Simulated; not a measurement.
# Ga2O3: a Ga vacancy

Aim: put a Ga vacancy into a supercell of Ga2O3, relax it, and see where its spin, its levels and any extra charge sit.

Program: an electronic-structure code. Level of theory: DFT PBE, scalar-relativistic, plane waves, PAW. These are calculated values, not measurements.

**1. Starting point**

The structure is trigonal, space group R-3c (No. 167). Conventional cell: a = 4.997 Å, b = 4.997 Å, c = 13.451 Å, α = 90.00°, β = 90.00°, γ = 120.00°. Around Ga (site symmetry 3) lie 6 O at 1.93 to 2.08 Å. O (site symmetry 2) has 4 Ga at 1.93 to 2.08 Å as nearest neighbours.

Structure file:

```
Ga O
1.0
    -4.99740   -2.88525    4.48355
     4.99740   -2.88525    4.48355
     0.00000    5.77050    4.48355
Ga O
16 24
Cartesian
  -2.4987 -1.4426 7.0246
  2.4987 -1.4426 7.0246
  0.0000 2.8852 7.0246
  0.0000 0.0000 11.5082
  -2.4987 -1.4426 4.1842
  2.4987 -1.4426 4.1842
  0.0000 2.8852 4.1842
  0.0000 0.0000 8.6678
  0.0000 0.0000 1.9425
  0.0000 -2.8852 6.4260
  -2.4987 1.4426 6.4260
  2.4987 1.4426 6.4260
  0.0000 0.0000 4.7829
  0.0000 -2.8852 9.2664
  -2.4987 1.4426 9.2664
  2.4987 1.4426 9.2664
  -1.7412 -2.7547 5.6044
  3.2562 -2.7547 5.6044
  0.7575 1.5732 5.6044
  0.7575 -1.3121 10.0880
  -4.0138 -1.4426 5.6044
  0.9836 -1.4426 5.6044
  -1.5151 2.8852 5.6044
  -1.5151 0.0000 10.0880
  -1.7412 -0.1306 5.6044
  3.2562 -0.1306 5.6044
  0.7575 4.1973 5.6044
  0.7575 1.3121 10.0880
  -0.7575 1.3121 3.3627
  -0.7575 -1.5732 7.8462
  -3.2562 2.7547 7.8462
  1.7412 2.7547 7.8462
  -0.7575 -1.3121 3.3627
  -0.7575 -4.1973 7.8462
  -3.2562 0.1306 7.8462
  1.7412 0.1306 7.8462
  1.5151 0.0000 3.3627
  1.5151 -2.8852 7.8462
  -0.9836 1.4426 7.8462
  4.0138 1.4426 7.8462
```

The runs take a perfect supercell of 40 atoms; the defect goes to fractional position (0.856, 0.356, 0.356).

**2. The perfect supercell**

File input.yaml:

```yaml
crystal:
  lattice:
    - [-4.997398, -2.885249, 4.48355]
    - [4.997398, -2.885249, 4.48355]
    - [0.0, 5.770499, 4.48355]
  atoms:
    - { symbol: Ga, position: [0.855586, 0.355586, 0.355586] }
    - { symbol: Ga, position: [0.355586, 0.855586, 0.355586] }
    - { symbol: Ga, position: [0.355586, 0.355586, 0.855586] }
    - { symbol: Ga, position: [0.855586, 0.855586, 0.855586] }
    - { symbol: Ga, position: [0.644414, 0.144414, 0.144414] }
    - { symbol: Ga, position: [0.144414, 0.644414, 0.144414] }
    - { symbol: Ga, position: [0.144414, 0.144414, 0.644414] }
    - { symbol: Ga, position: [0.644414, 0.644414, 0.644414] }
    - { symbol: Ga, position: [0.144414, 0.144414, 0.144414] }
    - { symbol: Ga, position: [0.644414, 0.644414, 0.144414] }
    - { symbol: Ga, position: [0.644414, 0.144414, 0.644414] }
    - { symbol: Ga, position: [0.144414, 0.644414, 0.644414] }
    - { symbol: Ga, position: [0.355586, 0.355586, 0.355586] }
    - { symbol: Ga, position: [0.855586, 0.855586, 0.355586] }
    - { symbol: Ga, position: [0.855586, 0.355586, 0.855586] }
    - { symbol: Ga, position: [0.355586, 0.855586, 0.855586] }
    - { symbol: O, position: [0.75, 0.401584, 0.098416] }
    - { symbol: O, position: [0.25, 0.901584, 0.098416] }
    - { symbol: O, position: [0.25, 0.401584, 0.598416] }
    - { symbol: O, position: [0.75, 0.901584, 0.598416] }
    - { symbol: O, position: [0.901584, 0.098416, 0.25] }
    - { symbol: O, position: [0.401584, 0.598416, 0.25] }
    - { symbol: O, position: [0.401584, 0.098416, 0.75] }
    - { symbol: O, position: [0.901584, 0.598416, 0.75] }
    - { symbol: O, position: [0.598416, 0.25, 0.401584] }
    - { symbol: O, position: [0.098416, 0.75, 0.401584] }
    - { symbol: O, position: [0.098416, 0.25, 0.901584] }
    - { symbol: O, position: [0.598416, 0.75, 0.901584] }
    - { symbol: O, position: [0.25, 0.098416, 0.401584] }
    - { symbol: O, position: [0.75, 0.598416, 0.401584] }
    - { symbol: O, position: [0.75, 0.098416, 0.901584] }
    - { symbol: O, position: [0.25, 0.598416, 0.901584] }
    - { symbol: O, position: [0.401584, 0.25, 0.098416] }
    - { symbol: O, position: [0.901584, 0.75, 0.098416] }
    - { symbol: O, position: [0.901584, 0.25, 0.598416] }
    - { symbol: O, position: [0.401584, 0.75, 0.598416] }
    - { symbol: O, position: [0.098416, 0.401584, 0.25] }
    - { symbol: O, position: [0.598416, 0.901584, 0.25] }
    - { symbol: O, position: [0.598416, 0.401584, 0.75] }
    - { symbol: O, position: [0.098416, 0.901584, 0.75] }
basis:
  ecutwfc: 420
  fft_grid_basis: typed
kpoints:
  mp_grid: { grid: [3, 3, 3] }
hamiltonian:
  xc: pbe
  pseudopotentials: { kind: paw }
scf:
  occupations: { method: gaussian, width: 0.05 }
output:
  forces: true
  stress: false
  eigenvalues: true
  bader: false
  write_density: true
  volumetric_format: npy
```

Launch:

```console
$ dft run input.yaml --threads 4 --pin off --max-ram 10240MiB --backend cpu --events-out ev --progress --plain --runs-dir out
```

The program printed (excerpt; [...] marks lines left out):

```text
Warning: RAYON_NUM_THREADS=4 ignored (pool sized by the plan → 4); use --threads N
[...]
Pseudopotentials: kind: paw
Pseudopotential: Ga, paw, valence charge 13, recommended cutoff 420 eV (normal), Ga.paw
Pseudopotential: O, paw, valence charge 6, recommended cutoff 420 eV (normal), O.paw
Functional definition: PBE
[...]
Crystal: 40 atoms, lattice volume = 387.883 Å³
Basis set: ecut = 420 eV, 7599 PW (Γ), exchange–correlation on 100×100×100 points (8 copies of the dense FFT grid, shifted against one another)
Bands: 216, of which v1, the nominal top of the filled ones, is band 176 counted from 1 (175 counted from 0)
Symmetry: 48 space group operations
Space group: R-3c (ITA 167), of the structure as read, at distance tolerance 7.3e-5 Å
[...]
SCF iter   7: F=-74158.905160 eV  HF=-74158.905160 eV  |F-HF|=2.68e-9  |Δ(HF+E_count)|=   2.83e-8  Δρ=1.32e-6  dr2=6.93e-9  ethr=2.84e-11  ⟨swp⟩=9.8  Hψ=5147  notcnv=0
[...]
SCF converged after 7 iterations
Free energy (F): -74158.905160 eV
[...]
E sigma→0 (E₀):  -74158.905160 eV
Fermi energy:    10.543523 eV
[...]
--- Forces (eV/Å), atoms counted from 1 ---
  atom   1  Ga     0.00000000     0.00000000     0.04683770
  atom   2  Ga     0.00000000     0.00000000     0.04683770
  atom   3  Ga     0.00000000     0.00000000     0.04683770
  atom   4  Ga     0.00000000     0.00000000     0.04683770
  atom   5  Ga     0.00000000    -0.00000000    -0.04683770
  atom   6  Ga     0.00000000    -0.00000000    -0.04683770
  atom   7  Ga     0.00000000    -0.00000000    -0.04683770
  atom   8  Ga     0.00000000    -0.00000000    -0.04683770
[...]
--- Band table (eV; the first three rows and the last of 6) ---
[...]
```

It took 16 s on 4 threads of Arm Neoverse N1, shared host; peak memory 1.9 GiB.

(Part 1 of 3 ends here.)
